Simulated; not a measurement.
# TiSi2: response to strain, part 2 of 2

Aim: deform TiSi2 (zz strain of -3 %) and compute stress, forces and field gradients with LAPW, PAW and all-electron datasets made for the crystal.

DFT PBEsol; a database cell (COD). «Crystal datasets» are all-electron PAW datasets made for this crystal.

## 5. Datasets made for this crystal

Contents of input.yaml:

```yaml
crystal:
  lattice:
    - [0.0, 4.118, 4.133655]
    - [2.3865, 0.0, 4.133655]
    - [2.3865, 4.118, 0.0]
  atoms:
    - { symbol: Ti, position: [0.75, 0.75, 0.75] }
    - { symbol: Ti, position: [0.5, 0.5, 0.5] }
    - { symbol: Si, position: [0.083, 0.417, 0.083] }
    - { symbol: Si, position: [0.417, 0.083, 0.417] }
    - { symbol: Si, position: [0.167, 0.833, 0.167] }
    - { symbol: Si, position: [0.833, 0.167, 0.833] }
kpoints:
  mp_grid: { grid: [8, 8, 8] }
scf:
  occupations: { method: fermi_dirac, width: 0.08 }
hamiltonian:
  xc: pbesol
  pseudopotentials: { kind: all_electron, datasets: crystal }
output:
  forces: true
  stress: true
  eigenvalues: true
  efg: { contact_densities: true }
```

Run with:

```
$ dft run input.yaml --threads 2 --pin off --max-ram 8192MiB --backend cpu --events-out ev --progress --plain --runs-dir out
```

The log of the run:

```text
hamiltonian.pseudopotentials.datasets: crystal makes datasets for this crystal and solves the spheres of its atoms anew in each pass: cutoff 280.0 eV, the density's 1120.0 eV; for an error of 0.50 meV an atom under PBE, 3.0 meV for the cell; an energy difference from a run of another recipe may be off by several times the error for the cell, under r2SCAN by more, where some 0.1 meV an atom stays at smaller errors; Si in spheres of 1.106 Å, 4 of its electrons in bands, 8 on its site; Ti in spheres of 1.376 Å, 4 of its electrons in bands, 8 on its site; only band paths and densities of states list, in semicore columns, the levels of the semicore shells that are solved separately: 2s of Si, 2p of Si, 3s of Ti, 3p of Ti
Engine: dft
Pseudopotentials: kind: all_electron
Pseudopotential: Ti, paw, valence charge 12, recommended cutoff 280 eV (normal), Koelling and Harmon's equation, gaussian nucleus
Pseudopotential: Si, paw, valence charge 12, recommended cutoff 280 eV (normal), Koelling and Harmon's equation, gaussian nucleus
Functional definition: PBEsol
  exchange = pbesol_x
  correlation = pbesol_c
Crystal: 6 atoms, lattice volume = 81.248 Å³
Basis set: ecut = 280 eV, 863 PW (Γ), exchange–correlation on 64×54×54 points (8 copies of the dense FFT grid, shifted against one another)
Bands: 18, of which v1, the nominal top of the filled ones, is band 12 counted from 1 (11 counted from 0)
Symmetry: 8 space group operations
Space group: Fddd (ITA 70), of the structure as read, at distance tolerance 4.3e-5 Å
k-points: 95 of 512
Non-local potential: Ti, projectors of the file, l = 0: 1, l = 1: 1, l = 2: 2
Non-local potential: Si, projectors of the file, l = 0: 1, l = 1: 1
PAW form: soft (Blöchl's): semilocal exchange-correlation on the pseudo side does not see the compensation charge
PAW one-centre angular grid: Ti, 590 points (default); XC on its mesh's 1951 points in the sphere
PAW one-centre angular grid: Si, 110 points (default); XC on its mesh's 1929 points in the sphere
Initial density: superposition of atomic densities (neutral atoms: chi_scale 0, normalization atom)
Initial wavefunctions: pseudopotential atomic-orbital guess
Functional: x = pbesol(κ = 0.804, μ = 0.12345679012345678), c = pbesol(β = 0.046)
iter 1 solved again at ethr=5.78e-3 eV; its pass at ethr=1.00e-1 eV (dr2=1.39e0 eV) is discarded
SCF iter   1: F=—  HF=-77931.328777 eV  |F-HF|=—  |Δ(HF+E_count)|=         —  Δρ=4.03e-2  dr2=1.31e0  ethr=5.78e-3  ⟨swp⟩=3.5  Hψ=11737  notcnv=0
preconditioner: auto → Kerker (q_TF=auto, 2.227 Å⁻¹)  [metal: Δε(μ)=0.014 eV  Ē_g=6.712 eV  σ=0.080 eV  W_gap=0.04  n_scr=16 (ndim 8)  ℏωp=20.2 eV  f_vac=0.000  D(μ)=1.91/eV (n_scr^D=12)]
SCF iter   2: F=—  HF=-77931.151847 eV  |F-HF|=—  |Δ(HF+E_count)|=   1.77e-1  Δρ=2.27e-2  dr2=5.28e-1  ethr=5.46e-3  ⟨swp⟩=2.1  Hψ=3428  notcnv=0
iter 3 solved again at ethr=2.09e-4 eV; its pass at ethr=2.20e-3 eV (dr2=5.02e-2 eV) is discarded
SCF iter   3: F=—  HF=-77930.967384 eV  |F-HF|=—  |Δ(HF+E_count)|=   1.84e-1  Δρ=7.96e-3  dr2=4.85e-2  ethr=2.09e-4  ⟨swp⟩=3.9  Hψ=8586  notcnv=0  defer=18
SCF iter   4: F=—  HF=-77930.955801 eV  |F-HF|=—  |Δ(HF+E_count)|=   1.16e-2  Δρ=2.55e-3  dr2=4.76e-3  ethr=2.02e-4  ⟨swp⟩=3.2  Hψ=3793  notcnv=0  defer=6
SCF iter   5: F=—  HF=-77930.954783 eV  |F-HF|=—  |Δ(HF+E_count)|=   1.02e-3  Δρ=1.44e-3  dr2=3.04e-3  ethr=1.98e-5  ⟨swp⟩=3.8  Hψ=3735  notcnv=0  defer=4
SCF iter   6: F=—  HF=-77930.954166 eV  |F-HF|=—  |Δ(HF+E_count)|=   6.17e-4  Δρ=1.64e-4  dr2=2.92e-5  ethr=1.27e-5  ⟨swp⟩=3.2  Hψ=4261  notcnv=0  defer=4
SCF iter   7: F=—  HF=-77930.954190 eV  |F-HF|=—  |Δ(HF+E_count)|=   2.41e-5  Δρ=1.27e-4  dr2=2.46e-5  ethr=1.22e-7  ⟨swp⟩=4.3  Hψ=4970  notcnv=0  defer=3
SCF iter   8: F=—  HF=-77930.954186 eV  |F-HF|=—  |Δ(HF+E_count)|=   4.02e-6  Δρ=4.46e-5  dr2=3.15e-6  ethr=1.03e-7  ⟨swp⟩=2.3  Hψ=2941  notcnv=0  defer=1
SCF iter   9: F=-77930.954186 eV  HF=-77930.954186 eV  |F-HF|=2.05e-8  |Δ(HF+E_count)|=   2.13e-7  Δρ=8.08e-6  dr2=4.14e-8  ethr=1.31e-8  ⟨swp⟩=4.0  Hψ=3765  notcnv=0
SCF 1 converged in 9 iterations: F = -77930.954187 eV  dr2 = 4.14e-8
  Residual-converged pass: ⟨swp⟩=5.2  Hψ=6064  notcnv=0  max |occ|·‖R‖ = 6.7e-6 eV (tolerance 6.7e-6 eV)  dr2=4.07e-8  dr2_onsite=5.57e-8  max |Δocc| = 1.7e-8
SCF converged after 9 iterations
Free energy (F): -77930.954187 eV
Harris-Foulkes:  -77930.954187 eV  (|F-HF|=2.05e-8)
Internal energy: -77930.911728 eV  (E = F + TS)
E sigma→0 (E₀):  -77930.932958 eV
Entropy (-TS):   -0.042459 eV (-7.077 meV/atom)
Past the cutoff: the bands carry plane waves up to 1.75 times it, of which those up to 1.5 times it add -0.000103 eV an atom, each by itself; the spheres take 0.000037 eV an atom off the energy for waves past 1.75 times it
By the cutoff:   a pressure is off by up to 0.006 GPa (1.2 times the spheres' own share and the shells' term, over an atom's volume, and 0.004 GPa: a bound that held against runs at twice the plane waves)
Past the cutoffs: a stress includes 0.0013 GPa for waves and charges beyond them, in addition to the slope of what the spheres take
In the spheres:  the bands' charges fall short by 9.5e-8 e at most (sound up to 1e-3), those of shells solved beside the bands by 2.7e-6 e (sound up to 5e-4)
Fermi energy:    14.382511 eV
--- Per-component energies (eV) ---
  The terms above E_closure are by the made datasets' own strengths, without shells solved beside the bands.
--- Forces (eV/Å), atoms counted from 1 ---
  atom   1  Ti     0.00000000     0.00000000     0.00000000
  atom   2  Ti     0.00000000     0.00000000     0.00000000
  atom   3  Si     0.00000000     0.13713690     0.00000000
  atom   4  Si     0.00000000    -0.13713690     0.00000000
  atom   5  Si     0.00000000    -0.13713690     0.00000000
  atom   6  Si     0.00000000     0.13713690     0.00000000
  max |Σ_I F_I| component: 0.00e0 eV/Å
--- Stress (GPa, compression-positive) ---
        1.511752       0.000000       0.000000
        0.000000      -1.428913       0.000000
        0.000000       0.000000      12.472686
  P = ⅓ Tr σ = 4.1852 GPa (41.852 kbar)
  It holds what live shells' own plane waves past their cutoff add
--- PAW observables at the nuclei: V_zz in 10²¹ V/m², potentials from the cell's mean, atoms counted from 1 ---
  atom   1  Ti V_zz =    -2.303367   η = 0.7068   by run symmetry: allowed
            electrostatic potential = -2530.911397 V   contact ρ = 56683.005942 e/Å³
  atom   2  Ti V_zz =    -2.303367   η = 0.7068   by run symmetry: allowed
            electrostatic potential = -2530.911397 V   contact ρ = 56683.005942 e/Å³
  atom   3  Si V_zz =    -3.914686   η = 0.1208   by run symmetry: allowed
            electrostatic potential = -1363.738114 V   contact ρ = 12772.274654 e/Å³
  atom   4  Si V_zz =    -3.914686   η = 0.1208   by run symmetry: allowed
            electrostatic potential = -1363.738114 V   contact ρ = 12772.274654 e/Å³
  atom   5  Si V_zz =    -3.914686   η = 0.1208   by run symmetry: allowed
            electrostatic potential = -1363.738114 V   contact ρ = 12772.274654 e/Å³
  atom   6  Si V_zz =    -3.914686   η = 0.1208   by run symmetry: allowed
            electrostatic potential = -1363.738114 V   contact ρ = 12772.274654 e/Å³
--- Band table (eV; the first three rows and the last of 95) ---
  k-point 0: bands = ["1.6477", "7.6836", "8.5170", "8.9860", "9.5002", "10.5099", "10.5197", "12.0143", "12.2088", "12.3088", "12.5594", "12.7808", "13.4264", "16.5764", "17.5668", "17.8614"]
  k-point 1: bands = ["1.8164", "7.4391", "7.9163", "8.8015", "9.7780", "10.5928", "10.9071", "11.7147", "12.1549", "12.3089", "12.8578", "13.1685", "13.4085", "16.3999", "17.5022", "17.5838"]
  k-point 2: bands = ["2.3067", "6.7808", "6.9931", "8.7642", "9.5972", "10.4138", "11.3396", "11.6555", "12.5723", "12.9088", "13.1319", "13.2901", "14.0425", "15.9302", "17.1678", "17.2964"]
  k-point 94: bands = ["3.7075", "3.7075", "9.2948", "9.2948", "9.3484", "9.3484", "11.4239", "11.4239", "12.6909", "12.6909", "13.3094", "13.3094", "15.4873", "15.4873", "17.7171", "17.7171"]
```

Wall time 22 s (2 threads of Arm Neoverse V1, shared host); peak memory 0.97 GiB.

This run gives: pressure 4.19 GPa; no gap; largest force 0.137 eV/Å; Vzz Ti1 -2.30 (η = 0.71), Si3 -3.91 (η = 0.12) (10²¹ V/m²).

## 6. Stress and forces compared

Stress (GPa, compression positive):

| method | xx | yy | zz | yz | xz | xy |
| --- | --- | --- | --- | --- | --- | --- |
| LAPW | 1.51 | -1.43 | 12.47 | 0.00 | 0.00 | 0.00 |
| PAW | 1.51 | -1.43 | 12.50 | 0.00 | 0.00 | 0.00 |
| crystal datasets | 1.51 | -1.43 | 12.47 | 0.00 | 0.00 | 0.00 |

Forces (eV/Å):

```csv
atom,LAPW x,LAPW y,LAPW z,PAW x,PAW y,PAW z,crystal datasets x,crystal datasets y,crystal datasets z
Ti1,0.000,0.000,0.000,0.000,0.000,0.000,0.000,0.000,0.000
Ti2,0.000,0.000,0.000,0.000,0.000,0.000,0.000,0.000,0.000
Si3,0.000,0.137,0.000,0.000,0.137,0.000,0.000,0.137,0.000
Si4,0.000,-0.137,0.000,0.000,-0.137,0.000,0.000,-0.137,0.000
Si5,0.000,-0.137,0.000,0.000,-0.137,0.000,0.000,-0.137,0.000
Si6,0.000,0.137,0.000,0.000,0.137,0.000,0.000,0.137,0.000
```

```
          method  pressure (GPa)  largest force (eV/Å)  Vzz Ti1 (10²¹ V/m²)  Vzz Si3 (10²¹ V/m²)  SCF cycles, all passes
            LAPW            4.19                 0.137                    –                    –                       9
             PAW            4.19                 0.137                -2.30                -3.95                       6
crystal datasets            4.19                 0.137                -2.30                -3.91                       9
```

## 7. Summary of results

The summary covers parts 1 to 2.

```
                                 quantity                                           value
                                 pressure  LAPW 4.19, PAW 4.19, crystal datasets 4.19 GPa
largest shear or deviatoric stress (LAPW)                                        8.28 GPa
```

In words: The largest part of the stress beyond the pressure is 8.28 GPa in size, in the zz component; the atoms are carried along and not relaxed. No run of the undeformed cell stands beside it, so the pressure holds what the given cell had before the change. PAW: stress within 0.03 GPa of LAPW, forces within 1 meV/Å. Crystal datasets: stress within 0.01 GPa of LAPW, forces within 1 meV/Å.
